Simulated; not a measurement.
# Ca2SnN: what a guessed cell relaxes into, part 3 of 3

Where does this trial cell of Ca2SnN go when cell and atoms are let free?

DFT PBE, scalar-relativistic, plane waves, PAW. The steps go on from the part before.

## Step 4: Full relaxation

The end of the coarse run is made exact in the group found at a tolerance of 0.06 Å and reduced to its primitive cell.

input.yaml

```yaml
crystal:
  lattice:
    - [3.7356309047, 0.0, 0.0]
    - [-1.8678154523, 3.2351512626, 0.0]
    - [0.0, 0.0, 8.6542675811]
  atoms:
    - { symbol: Ca, position: [0.6666666667, 0.3333333333, 0.92567332] }
    - { symbol: Ca, position: [0.3333333333, 0.6666666667, 0.2681751377] }
    - { symbol: Sn, position: [0.0, 0.0, 0.5744749841] }
    - { symbol: "N", position: [0.3333333333, 0.6666666667, 0.0240775481] }
basis:
  ecutwfc: 420
kpoints:
  mp_grid: { grid: [12, 12, 6] }
hamiltonian:
  xc: pbe
scf:
  occupations: { method: gaussian, width: 0.1 }
output:
  forces: true
  stress: true
  eigenvalues: true
  write_density: true
  write_potential: true
  elf: true
  volumetric_format: npy
relax:
  adjacent_minimum: "off"
  f_tol: 0.01
  max_steps: 80
  cell: { stress_tol: 0.05 }
```

The run is started by

```bash
> dft run input.yaml --threads 1 --pin off --max-ram 2560MiB --backend cpu --events-out ev --progress --plain --runs-dir out
```

The program printed:

```text
Warning: RAYON_NUM_THREADS=1 ignored (pool sized by the plan → 1); use --threads N
Engine: dft, x86_64-unknown-linux-gnu
Pseudopotentials: kind: paw
Pseudopotential: Ca, paw, valence charge 10, recommended cutoff 420 eV (normal), Ca.paw
Pseudopotential: Sn, paw, valence charge 14, recommended cutoff 420 eV (normal), Sn.paw
Pseudopotential: N, paw, valence charge 5, recommended cutoff 420 eV (normal), N.paw
Functional definition: PBE
  parameter kappa = 0.804
  parameter beta = 0.06672455060314922
  exchange = pbe_x(kappa = kappa, mu = beta*pi^2/3)
  correlation = pbe_c(beta = beta)
Crystal: 4 atoms, lattice volume = 104.590 Å³
Basis set: ecut = 420 eV, 2033 PW (Γ), exchange–correlation on 50×50×120 points (8 copies of the dense FFT grid, shifted against one another)
Bands: 24, of which v1, the nominal top of the filled ones, is band 20 counted from 1 (19 counted from 0)
Symmetry: 6 space group operations
Space group: P3m1 (ITA 156), of the structure as read, at distance tolerance 4.7e-5 Å
k-points: 100 of 864 (time reversal used)
Non-local potential: Ca, projectors of the file, l = 0: 3, l = 1: 2, l = 2: 2
Non-local potential: Sn, projectors of the file, l = 0: 2, l = 1: 2, l = 2: 2, l = 3: 2
Non-local potential: N, projectors of the file, l = 0: 2, l = 1: 2, l = 2: 1
PAW form: soft (Blöchl's): semilocal exchange-correlation on the pseudo side does not see the compensation charge
PAW one-centre angular grid: Ca, 110 points (default); XC on 64 Gauss nodes
PAW one-centre angular grid: Sn, 590 points (default); XC on 64 Gauss nodes
PAW one-centre angular grid: N, 110 points (default); XC on 64 Gauss nodes
Initial density: superposition of atomic densities (neutral atoms: chi_scale 0, normalization atom), corrected by the library's trained network
Initial wavefunctions: pseudopotential atomic-orbital guess
Functional: x = pbe(κ = 0.804, μ = 0.2195149727645171), c = pbe(β = 0.06672455060314922)
SCF iter   1: F=—  HF=-10043.187772 eV  |F-HF|=—  |Δ(HF+E_count)|=         —  Δρ=8.18e-3  dr2=3.22e-1  ethr=1.77e-3  ⟨swp⟩=8.7  Hψ=13473  notcnv=0
preconditioner: auto → Kerker (q_TF=auto, 2.315 Å⁻¹)  [metal: Δε(μ)=0.004 eV  Ē_g=16.746 eV  σ=0.100 eV  W_gap=0.03  n_scr=24 (ndim 8)  ℏωp=21.5 eV  f_vac=0.000  D(μ)=3.95/eV (n_scr^D=36)]
SCF iter   2: F=—  HF=-10043.169248 eV  |F-HF|=—  |Δ(HF+E_count)|=   1.85e-2  Δρ=3.42e-3  dr2=9.45e-2  ethr=8.26e-4  ⟨swp⟩=1.1  Hψ=3206  notcnv=0
SCF iter   3: F=—  HF=-10043.162778 eV  |F-HF|=—  |Δ(HF+E_count)|=   6.47e-3  Δρ=2.48e-3  dr2=1.28e-2  ethr=2.42e-4  ⟨swp⟩=1.0  Hψ=2374  notcnv=0
SCF iter   4: F=—  HF=-10043.162503 eV  |F-HF|=—  |Δ(HF+E_count)|=   2.74e-4  Δρ=1.32e-3  dr2=1.02e-2  ethr=3.28e-5  ⟨swp⟩=1.6  Hψ=2460  notcnv=0
SCF iter   5: F=—  HF=-10043.162032 eV  |F-HF|=—  |Δ(HF+E_count)|=   4.72e-4  Δρ=6.00e-4  dr2=2.84e-3  ethr=2.60e-5  ⟨swp⟩=1.0  Hψ=2371  notcnv=0
SCF iter   6: F=—  HF=-10043.161852 eV  |F-HF|=—  |Δ(HF+E_count)|=   1.80e-4  Δρ=9.99e-5  dr2=9.67e-5  ethr=7.29e-6  ⟨swp⟩=1.0  Hψ=2371  notcnv=0
SCF iter   7: F=—  HF=-10043.161791 eV  |F-HF|=—  |Δ(HF+E_count)|=   6.09e-5  Δρ=2.72e-5  dr2=2.65e-6  ethr=2.48e-7  ⟨swp⟩=1.8  Hψ=2544  notcnv=0  defer=9
SCF iter   8: F=—  HF=-10043.161791 eV  |F-HF|=—  |Δ(HF+E_count)|=   1.04e-7  Δρ=1.24e-5  dr2=6.11e-7  ethr=6.79e-9  ⟨swp⟩=2.5  Hψ=3603  notcnv=0  defer=9
SCF iter   9: F=-10043.161791 eV  HF=-10043.161791 eV  |F-HF|=1.55e-8  |Δ(HF+E_count)|=   1.84e-8  Δρ=2.67e-6  dr2=2.31e-8  ethr=2.56e-10  ⟨swp⟩=9.3  Hψ=15916  notcnv=0
SCF 1 converged in 9 iterations: F = -10043.161791 eV  dr2 = 2.31e-8
relax step   1: F+E_penalty+E_count = -10043.16179080 eV  Δ(F+E_penalty+E_count) = +0.000e0 eV  max|allowed force component| = 8.966e-2 eV/Å  Δτ_max = 0.0000 Å  P = -0.041 GPa  Ω = 104.590 Å³  (9 SCF iters, dr2 threshold 1.00e-7 eV, accepted)
Crystal: 4 atoms, lattice volume = 104.551 Å³
Basis set: ecut = 420 eV, 2057 PW (Γ), exchange–correlation on 50×50×120 points (8 copies of the dense FFT grid, shifted against one another)
Initial density: handed on by an earlier stage of this run
Initial wavefunctions: those handed on with the density
iter 1 solved again at ethr=1.41e-5 eV; its pass at ethr=3.10e-3 eV (dr2=5.50e-3 eV) is discarded
SCF iter   1: F=—  HF=-10043.166587 eV  |F-HF|=—  |Δ(HF+E_count)|=         —  Δρ=1.61e-3  dr2=5.34e-3  ethr=1.41e-5  ⟨swp⟩=1.6  Hψ=15182  notcnv=0
preconditioner: auto → Kerker (q_TF=auto, 2.315 Å⁻¹)  [metal: Δε(μ)=0.007 eV  Ē_g=16.731 eV  σ=0.100 eV  W_gap=0.04  n_scr=24 (ndim 8)  ℏωp=21.5 eV  f_vac=0.000  D(μ)=6.65/eV (n_scr^D=56)]
SCF iter   2: F=—  HF=-10043.166214 eV  |F-HF|=—  |Δ(HF+E_count)|=   3.73e-4  Δρ=7.26e-4  dr2=1.01e-3  ethr=1.37e-5  ⟨swp⟩=1.0  Hψ=2400  notcnv=0
SCF iter   3: F=—  HF=-10043.166113 eV  |F-HF|=—  |Δ(HF+E_count)|=   1.02e-4  Δρ=1.48e-4  dr2=7.21e-5  ethr=2.58e-6  ⟨swp⟩=1.3  Hψ=2435  notcnv=0
SCF iter   4: F=—  HF=-10043.166040 eV  |F-HF|=—  |Δ(HF+E_count)|=   7.25e-5  Δρ=5.88e-5  dr2=9.70e-6  ethr=1.85e-7  ⟨swp⟩=2.0  Hψ=3045  notcnv=0
SCF iter   5: F=—  HF=-10043.166039 eV  |F-HF|=—  |Δ(HF+E_count)|=   1.43e-6  Δρ=2.02e-5  dr2=8.99e-7  ethr=2.49e-8  ⟨swp⟩=2.1  Hψ=3717  notcnv=0
SCF iter   6: F=-10043.166039 eV  HF=-10043.166039 eV  |F-HF|=4.81e-8  |Δ(HF+E_count)|=   1.06e-8  Δρ=6.64e-6  dr2=1.03e-7  ethr=1.03e-9  ⟨swp⟩=11.1  Hψ=18411  notcnv=0
SCF 2 converged in 6 iterations: F = -10043.166039 eV  dr2 = 1.03e-7
relax step   2: F+E_penalty+E_count = -10043.16603878 eV  Δ(F+E_penalty+E_count) = -4.248e-3 eV  max|allowed force component| = 2.655e-2 eV/Å  Δτ_max = 0.0177 Å  P = +0.003 GPa  Ω = 104.551 Å³  energy of the carried Pulay correction = +2.248e-5 eV  (6 SCF iters, dr2 threshold 4.00e-7 eV, accepted)
Crystal: 4 atoms, lattice volume = 104.490 Å³
iter 1 solved again at ethr=1.02e-5 eV; its pass at ethr=3.10e-3 eV (dr2=3.98e-3 eV) is discarded
SCF iter   1: F=—  HF=-10043.166674 eV  |F-HF|=—  |Δ(HF+E_count)|=         —  Δρ=1.00e-3  dr2=4.10e-3  ethr=1.02e-5  ⟨swp⟩=2.9  Hψ=14210  notcnv=0
preconditioner: auto → Kerker (q_TF=auto, 2.315 Å⁻¹)  [metal: Δε(μ)=0.004 eV  Ē_g=16.733 eV  σ=0.100 eV  W_gap=0.02  n_scr=24 (ndim 8)  ℏωp=21.5 eV  f_vac=0.000  D(μ)=6.77/eV (n_scr^D=56)]
SCF iter   2: F=—  HF=-10043.166484 eV  |F-HF|=—  |Δ(HF+E_count)|=   1.90e-4  Δρ=3.59e-4  dr2=5.82e-4  ethr=1.02e-5  ⟨swp⟩=1.0  Hψ=2400  notcnv=0
SCF iter   3: F=—  HF=-10043.166436 eV  |F-HF|=—  |Δ(HF+E_count)|=   4.76e-5  Δρ=9.74e-5  dr2=4.75e-5  ethr=1.49e-6  ⟨swp⟩=1.0  Hψ=2403  notcnv=0
SCF iter   4: F=—  HF=-10043.166367 eV  |F-HF|=—  |Δ(HF+E_count)|=   6.93e-5  Δρ=4.39e-5  dr2=8.53e-6  ethr=1.22e-7  ⟨swp⟩=2.2  Hψ=2933  notcnv=0
SCF iter   5: F=—  HF=-10043.166367 eV  |F-HF|=—  |Δ(HF+E_count)|=   5.45e-7  Δρ=1.50e-5  dr2=8.38e-7  ethr=2.19e-8  ⟨swp⟩=2.4  Hψ=3592  notcnv=0
SCF iter   6: F=—  HF=-10043.166367 eV  |F-HF|=—  |Δ(HF+E_count)|=   4.08e-8  Δρ=4.68e-6  dr2=5.40e-8  ethr=2.15e-9  ⟨swp⟩=2.6  Hψ=3898  notcnv=0
SCF iter   7: F=-10043.166367 eV  HF=-10043.166367 eV  |F-HF|=1.43e-9  |Δ(HF+E_count)|=   1.90e-9  Δρ=1.46e-6  dr2=4.52e-9  ethr=1.13e-10  ⟨swp⟩=9.4  Hψ=15513  notcnv=0
SCF 3 converged in 7 iterations: F = -10043.166367 eV  dr2 = 4.52e-9
relax step   3: F+E_penalty+E_count = -10043.16636653 eV  Δ(F+E_penalty+E_count) = -3.277e-4 eV  max|allowed force component| = 1.092e-2 eV/Å  Δτ_max = 0.0058 Å  P = -0.032 GPa  Ω = 104.490 Å³  energy of the carried Pulay correction = +5.847e-5 eV  (7 SCF iters, dr2 threshold 4.40e-8 eV, accepted)
Crystal: 4 atoms, lattice volume = 104.323 Å³
iter 1 solved again at ethr=2.91e-7 eV; its pass at ethr=3.10e-3 eV (dr2=1.13e-4 eV) is discarded
SCF iter   1: F=—  HF=-10043.166633 eV  |F-HF|=—  |Δ(HF+E_count)|=         —  Δρ=2.84e-4  dr2=1.29e-4  ethr=2.91e-7  ⟨swp⟩=3.0  Hψ=14619  notcnv=0
preconditioner: auto → Kerker (q_TF=auto, 2.316 Å⁻¹)  [metal: Δε(μ)=0.005 eV  Ē_g=16.737 eV  σ=0.100 eV  W_gap=0.03  n_scr=24 (ndim 8)  ℏωp=21.5 eV  f_vac=0.000  D(μ)=6.53/eV (n_scr^D=56)]
SCF iter   2: F=—  HF=-10043.166610 eV  |F-HF|=—  |Δ(HF+E_count)|=   2.38e-5  Δρ=1.54e-4  dr2=5.57e-5  ethr=2.91e-7  ⟨swp⟩=1.9  Hψ=3553  notcnv=0
SCF iter   3: F=—  HF=-10043.166534 eV  |F-HF|=—  |Δ(HF+E_count)|=   7.57e-5  Δρ=3.55e-5  dr2=8.35e-6  ethr=1.43e-7  ⟨swp⟩=2.4  Hψ=3345  notcnv=0
SCF iter   4: F=—  HF=-10043.166532 eV  |F-HF|=—  |Δ(HF+E_count)|=   1.69e-6  Δρ=1.46e-5  dr2=7.20e-7  ethr=2.14e-8  ⟨swp⟩=2.0  Hψ=2848  notcnv=0
SCF iter   5: F=—  HF=-10043.166532 eV  |F-HF|=—  |Δ(HF+E_count)|=   2.37e-9  Δρ=4.31e-6  dr2=5.22e-8  ethr=1.85e-9  ⟨swp⟩=2.5  Hψ=3596  notcnv=0
SCF iter   6: F=-10043.166532 eV  HF=-10043.166532 eV  |F-HF|=2.58e-9  |Δ(HF+E_count)|=   1.19e-8  Δρ=1.36e-6  dr2=5.68e-9  ethr=2.30e-11  ⟨swp⟩=8.7  Hψ=14335  notcnv=0
SCF 4 converged in 6 iterations: F = -10043.166532 eV  dr2 = 5.68e-9
relax step   4: F+E_penalty+E_count = -10043.16653229 eV  Δ(F+E_penalty+E_count) = -1.658e-4 eV  max|allowed force component| = 5.651e-3 eV/Å  Δτ_max = 0.0054 Å  P = +0.001 GPa  Ω = 104.323 Å³  energy of the carried Pulay correction = +1.558e-4 eV  (6 SCF iters, dr2 threshold 8.97e-9 eV, accepted)
Basis set: ecut = 420 eV, 2057 PW (Γ), exchange–correlation on 54×54×120 points (8 copies of the dense FFT grid, shifted against one another)
Initial wavefunctions: pseudopotential atomic-orbital guess (no wavefunctions were taken with the density)
iter 1 solved again at ethr=2.04e-6 eV; its pass at ethr=3.10e-3 eV (dr2=7.96e-4 eV) is discarded
SCF iter   1: F=—  HF=-10043.166537 eV  |F-HF|=—  |Δ(HF+E_count)|=         —  Δρ=3.03e-5  dr2=1.33e-7  ethr=2.04e-6  ⟨swp⟩=3.0  Hψ=19723  notcnv=0
eigensolver tolerance schedule: the retry pair's looser diagonalisation over-reported the residual by 5996.62 of it (diagonalisation noise at an unbounded share of the residual, at the tolerance the schedule requests for it); recorded, not acted on — ethr = c·dr2/N_el stays at c = 1.0e-1
SCF iter   2: F=—  HF=-10043.166477 eV  |F-HF|=—  |Δ(HF+E_count)|=   6.00e-5  Δρ=1.67e-5  dr2=3.26e-8  ethr=3.40e-10  ⟨swp⟩=3.0  Hψ=4890  notcnv=0
SCF iter   3: F=—  HF=-10043.166478 eV  |F-HF|=—  |Δ(HF+E_count)|=   2.90e-7  Δρ=3.01e-6  dr2=3.72e-9  ethr=8.35e-11  ⟨swp⟩=2.0  Hψ=3190  notcnv=0
SCF iter   4: F=—  HF=-10043.166478 eV  |F-HF|=—  |Δ(HF+E_count)|=   9.37e-9  Δρ=8.63e-7  dr2=9.21e-10  ethr=9.54e-12  ⟨swp⟩=2.0  Hψ=3062  notcnv=0
SCF iter   5: F=—  HF=-10043.166478 eV  |F-HF|=—  |Δ(HF+E_count)|=  1.31e-10  Δρ=1.75e-7  dr2=1.66e-10  ethr=2.36e-12  ⟨swp⟩=1.9  Hψ=2549  notcnv=0
SCF iter   6: F=-10043.166478 eV  HF=-10043.166478 eV  |F-HF|=0.00e0  |Δ(HF+E_count)|=  1.09e-11  Δρ=7.99e-8  dr2=1.13e-11  ethr=1.00e-12  ⟨swp⟩=6.8  Hψ=10763  notcnv=0
SCF 5 converged in 6 iterations: F = -10043.166478 eV  dr2 = 1.13e-11
relax step   5: F+E_penalty+E_count = -10043.16647775 eV  Δ(F+E_penalty+E_count) = +5.454e-5 eV  max|allowed force component| = 5.665e-3 eV/Å  Δτ_max = 0.0000 Å  P = -0.001 GPa  Ω = 104.323 Å³  stress off target by 1.72e-2 GPa  SCF on the basis re-selected at this cell (its energy is not comparable with the rows above)  (6 SCF iters)
basis re-selected at this cell: Δ(F+E_penalty+E_count) = +5.454e-5 eV, ΔP = -0.001 GPa vs the last step (what re-selecting the basis moved, of the pressure what is left beyond the Pulay correction that the steps carried, after the strain that the cell walked since its last selection, with what the two solves' SCF thresholds leave and, on support functions, any second-order correction that the steps lacked; it is no measure of the basis error at this ecutwfc). The dense FFT grid was sized anew with the basis: this SCF ran on 27×27×60 points, the steps before it on 25×25×60, so part of this shift can come from that change (see relax.cell in the input reference). This SCF's stress stands 1.72e-2 GPa from its target on what of the cell is left free (relax.cell.stress_tol is 5.00e-2 GPa) and its largest allowed force component is 5.66e-3 eV/Å (relax.f_tol is 1.00e-2 eV/Å): within both
SCF converged after 6 iterations
Free energy (F): -10043.166478 eV
Harris-Foulkes:  -10043.166478 eV  (|F-HF|=0.00e0)
Internal energy: -10043.133812 eV  (E = F + TS)
E sigma→0 (E₀):  -10043.150145 eV
Entropy (-TS):   -0.032666 eV (-8.167 meV/atom)
Fermi energy:    6.296815 eV
--- Per-component energies (eV) ---
  E_band       = -408.565581
  E_kinetic    = 872.417823
  E_local      = -2806.709564  (includes V_loc(G=0)·N_el)
  E_nonlocal   = 141.179033
  E_hartree    = 1200.204297
  E_xc         = -717.014081
  E_vxc        = -514.464021  (∫ρ·V_xc dr)
  E_paw        = -5978.835432  (= ΣΔE_a)
  E_vpaw       = -501.397570  (= ΣTr[D̂ρ^β])
  E_aug_tail   = 0.000077  (compensation charges beyond the density's cutoff)
  E_ewald      = -2754.375965
  E_smearing   = -0.032666  (= −TS)
  E_closure    = -0.000000  (closes the sum)
  Σ components = -10043.166478   (vs F -10043.166478, Δ=0.00e0)
--- Forces (eV/Å), atoms counted from 1 ---
  atom   1  Ca     0.00000000    -0.00000000    -0.00329833
  atom   2  Ca    -0.00000000     0.00000000    -0.00166147
  atom   3  Sn     0.00000000    -0.00000000    -0.00070591
  atom   4  N     -0.00000000     0.00000000     0.00566412
  max |Σ_I F_I| component: 1.59e-6 eV/Å
--- Stress (GPa, compression-positive) ---
        0.007828       0.000000      -0.000000
        0.000000       0.007828       0.000000
       -0.000000       0.000000      -0.017213
  P = ⅓ Tr σ = -0.0005 GPa (-0.005 kbar)
--- Band table (eV; the first three rows and the last of 100) ---
  k-point 0: bands = ["-33.7280", "-32.2606", "-14.8328", "-14.8328", "-14.7855", "-14.7855", "-14.7559", "-14.6826", "-14.6826", "-14.6718", "-13.4753", "-13.1967", "-13.1967", "-4.7287", "-1.6679", "3.6337", "5.8154", "6.0491", "6.0491", "6.6125", "9.8142", "9.8142", "11.0239", "11.0239"]
  k-point 1: bands = ["-33.7280", "-32.2606", "-14.8327", "-14.8327", "-14.7855", "-14.7855", "-14.7553", "-14.6827", "-14.6827", "-14.6723", "-13.4754", "-13.1967", "-13.1967", "-4.7262", "-1.6766", "3.6941", "5.6126", "6.0483", "6.0483", "6.8066", "9.8147", "9.8147", "11.0579", "11.0579"]
  k-point 2: bands = ["-33.7280", "-32.2606", "-14.8327", "-14.8327", "-14.7856", "-14.7856", "-14.7542", "-14.6827", "-14.6827", "-14.6733", "-13.4755", "-13.1967", "-13.1967", "-4.7213", "-1.6939", "3.8352", "5.2949", "6.0468", "6.0468", "7.0960", "9.8155", "9.8155", "10.7769", "11.1384"]
  k-point 99: bands = ["-33.7086", "-32.2370", "-14.9463", "-14.9419", "-14.8090", "-14.7752", "-14.7481", "-14.6942", "-14.6459", "-14.6306", "-13.4316", "-13.4274", "-13.3388", "-4.3094", "0.8782", "4.8291", "4.8954", "5.3944", "5.7521", "6.3000", "6.3786", "8.5606", "9.7667", "10.2939"]
--- Relaxed structure (4 steps of the walk, 4 accepted, 1 SCFs on fresh bases) ---
  F+E_penalty+E_count = -10043.16647775 eV   max|allowed force component| = 5.665e-3 eV/Å   (the final SCF, on the basis selected at the relaxed cell)
  cell:  # Å, volume = 104.3232 Å³
    - [3.754626120752508, -2.9014393850595383e-11, -5.205253520134979e-19]
    - [-1.8773130603511268, 3.2516016022987984, -5.2052535202743095e-19]
    - [-1.2058915332042793e-18, -2.088665403926941e-18, 8.545091480608548]
  atoms:
    - { symbol: Ca, position: [0.6666666666666667, 0.33333333333333337, 0.925038099583288] }
    - { symbol: Ca, position: [0.33333333333333337, 0.6666666666666669, 0.2705351550816621] }
    - { symbol: Sn, position: [-1.8569311215311878e-17, -3.244709902474252e-17, 0.573709899071908] }
    - { symbol: N, position: [0.33333333333333337, 0.6666666666666669, 0.02311783616314227] }
```

It took 90 s on 1 thread of AMD EPYC 7B13 (Zen 3), shared host; peak memory 0.56 GiB.

Relaxation path:

| step | E - E(step 1) (eV/cell) | largest force component (eV/Å) | pressure (GPa) | volume (Å³) |
| --- | --- | --- | --- | --- |
| 1 | 0.0000 | 0.0897 | -0.04 | 104.59 |
| 2 | -0.0042 | 0.0265 | 0.00 | 104.55 |
| 3 | -0.0046 | 0.0109 | -0.03 | 104.49 |
| 4 | -0.0047 | 0.0057 | 0.00 | 104.32 |
| 5 | -0.0047 | 0.0057 | 0.00 | 104.32 |

Step 1 is the start. Step 5 repeats the geometry before it on a plane-wave basis chosen anew for that cell, so its energy need not be comparable with the rows above.

|  | before | after | change |
| --- | --- | --- | --- |
| a (Å) | 3.736 | 3.755 | +0.5 % |
| b (Å) | 3.736 | 3.755 | +0.5 % |
| c (Å) | 8.654 | 8.545 | -1.3 % |
| volume (Å³/atom) | 26.15 | 26.08 | -0.3 % |
| shortest distance (Å) | 2.112 | 2.114 | +0.1 % |
| space group (0.01 Å) | P3m1 | P3m1 | same |

Forces and stress were held to the start's 6 operations: a distortion of lower symmetry was not tested.

Density in a lattice plane of the grid's cell (edges 3.75 and 8.55 Å, at 0.667 of the third edge), which holds Ca and N.

Ten even steps from ' ' (0.03 e/Å³) to '@' (6.09 e/Å³):
```
    ..::..          
                    
                    
                    
                    
                    
                    
                    
                    
                    
                    
                    
    ..--::          
    ++@@%%--        
  ..++@@@@--        
    ..==--..        
                    
    ..::..          
    --++==::        
    --++++::        
```
Columns run along the first of these edges and rows up along the second, over one cell in 10 and 20 even steps from the bottom left corner. Atoms in the plane (fractional): Ca at (0.33, 0.27), N at (0.33, 0.02).

ELF in the same plane.

Ten even steps from ' ' (0.03) to '@' (0.86):
```
  ++@@@@@@%%--  ....
  ::##%%%%++..  ::..
    --====::        
      ....          
::..      ....------
++--......::==++****
====::....--========
----::::::--==------
----::::::----------
==--::....::========
==::      ..--++++++
::    ::::    ==****
  ..##@@@@**  ..==--
  **@@@@@@@@==  ..  
  ##@@@@@@@@==      
  ::##%%%%**..      
....::::::..........
++##%%%%%%%%##--  ..
==@@@@==**@@%%--    
::%%@@--++@@**..    
```
Columns run along the first of these edges and rows up along the second, over one cell in 10 and 20 even steps from the bottom left corner. Atoms in the plane (fractional): Ca at (0.33, 0.27), N at (0.33, 0.02).

Both are smooth fields of the valence electrons: close to the nuclei they are not physical.

Maxima of ELF outside the ion cores: 0.84 beside N, off the lines to its neighbours, 0.7 Å from N; 0.84 in the shell around N, 0.6 Å from N; 0.82 between the atoms, 1.9 Å from Sn.

## Step 5: Variant: ecutwfc 200 eV, mp_grid.grid [10, 10, 5]

input.yaml

```yaml
crystal:
  lattice:
    - [3.7546261208, 0.0, 0.0]
    - [-1.8773130604, 3.2516016023, 0.0]
    - [0.0, 0.0, 8.5450914806]
  atoms:
    - { symbol: Ca, position: [0.6666666667, 0.3333333333, 0.9250380996] }
    - { symbol: Ca, position: [0.3333333333, 0.6666666667, 0.2705351551] }
    - { symbol: Sn, position: [0.0, 0.0, 0.5737098991] }
    - { symbol: "N", position: [0.3333333333, 0.6666666667, 0.0231178362] }
basis:
  ecutwfc: "200 eV"
kpoints:
  mp_grid: { grid: [10, 10, 5] }
hamiltonian:
  xc: pbe
scf:
  occupations: { method: gaussian, width: 0.1 }
output:
  forces: true
  eigenvalues: true
  stress: true
```

The run is started by

```bash
> dft run input.yaml --threads 1 --pin off --max-ram 2560MiB --backend cpu --events-out ev --progress --plain --runs-dir out
```

The program printed, shortened:

```text
Warning: basis.ecutwfc = 200 eV is below the records' recommended 420 eV, and the density's cutoff is lower with it unless basis.ecutrho_ratio is high enough to keep the records' density cutoff: compare with a run at a higher cutoff
Warning: RAYON_NUM_THREADS=1 ignored (pool sized by the plan → 1); use --threads N
[...]
[... 3 set-up lines as earlier in the session ...]
[...]
Entropy (-TS):   -0.032554 eV (-8.139 meV/atom)
Fermi energy:    6.444406 eV
[...]
--- Forces (eV/Å), atoms counted from 1 ---
  atom   1  Ca    -0.00000000    -0.00000000     0.02688397
  atom   2  Ca     0.00000000     0.00000000    -0.04101615
  atom   3  Sn    -0.00000000    -0.00000000     0.04918974
  atom   4  N     -0.00000000     0.00000000    -0.03294997
[...]
--- Stress (GPa, compression-positive) ---
       -0.715102       0.000000       0.000000
        0.000000      -0.715102       0.000000
        0.000000       0.000000      -0.443364
  P = ⅓ Tr σ = -0.6245 GPa (-6.245 kbar)
--- Band table (eV; the first three rows and the last of 58) ---
[... band rows left out ...]
[...]
```

It took 3.6 s on 1 thread of AMD EPYC 7B13 (Zen 3), shared host; peak memory 0.4 GiB.

```tsv
run	ending	energy change	pressure (GPa)	gap (eV)	force (eV/Å)	cycles	time
step 4	converged	0	0.0	0.00	0.01	-	90 s
variant	converged	+2.77 eV/atom	-0.6	0.00	0.05	9	3.6 s
```

Changing the cutoff and k-point mesh moves the energy by +2.77 eV/atom, and the pressure goes from 0.0 to -0.6 GPa and the largest force goes from 0.01 to 0.05 eV/Å. More than one kind of setting changed, and this run alone doesn't tell their shares apart. The log warns that the cutoff is under what these potentials recommend, so the shift holds truncation error. The variant is not converged in its settings.

## Step 6: Outcome

What follows sums up all 3 parts. Changes of volume or cell count from the first structure of part 1.

```
                                                                       quantity                                                                       value
                                         symmetry at the end (tolerance 0.05 Å)                                                  space group P3m1 (No. 156)
                                                              conventional cell  a = 3.755 Å, b = 3.755 Å, c = 8.545 Å, α = 90.00°, β = 90.00°, γ = 120.00°
                                                                         volume                                                               26.08 Å³/atom
energy over the elements (uncorrected; H, N, O, F and Cl as molecules), grey Sn                                                               -0.30 eV/atom
                                                                gap on the mesh                                                                none (metal)
```

What this shows: The space group P3m1 (No. 156) is kept, and the volume per atom grows by 10.5 % from the first guess. It lies below the elements, which doesn't yet make it stable: competing phases were not computed in this session. No finished test with a distortion of lower symmetry is shown, so the end may be a saddle point. The final runs have no spin polarisation, so a magnetic state may lie lower.
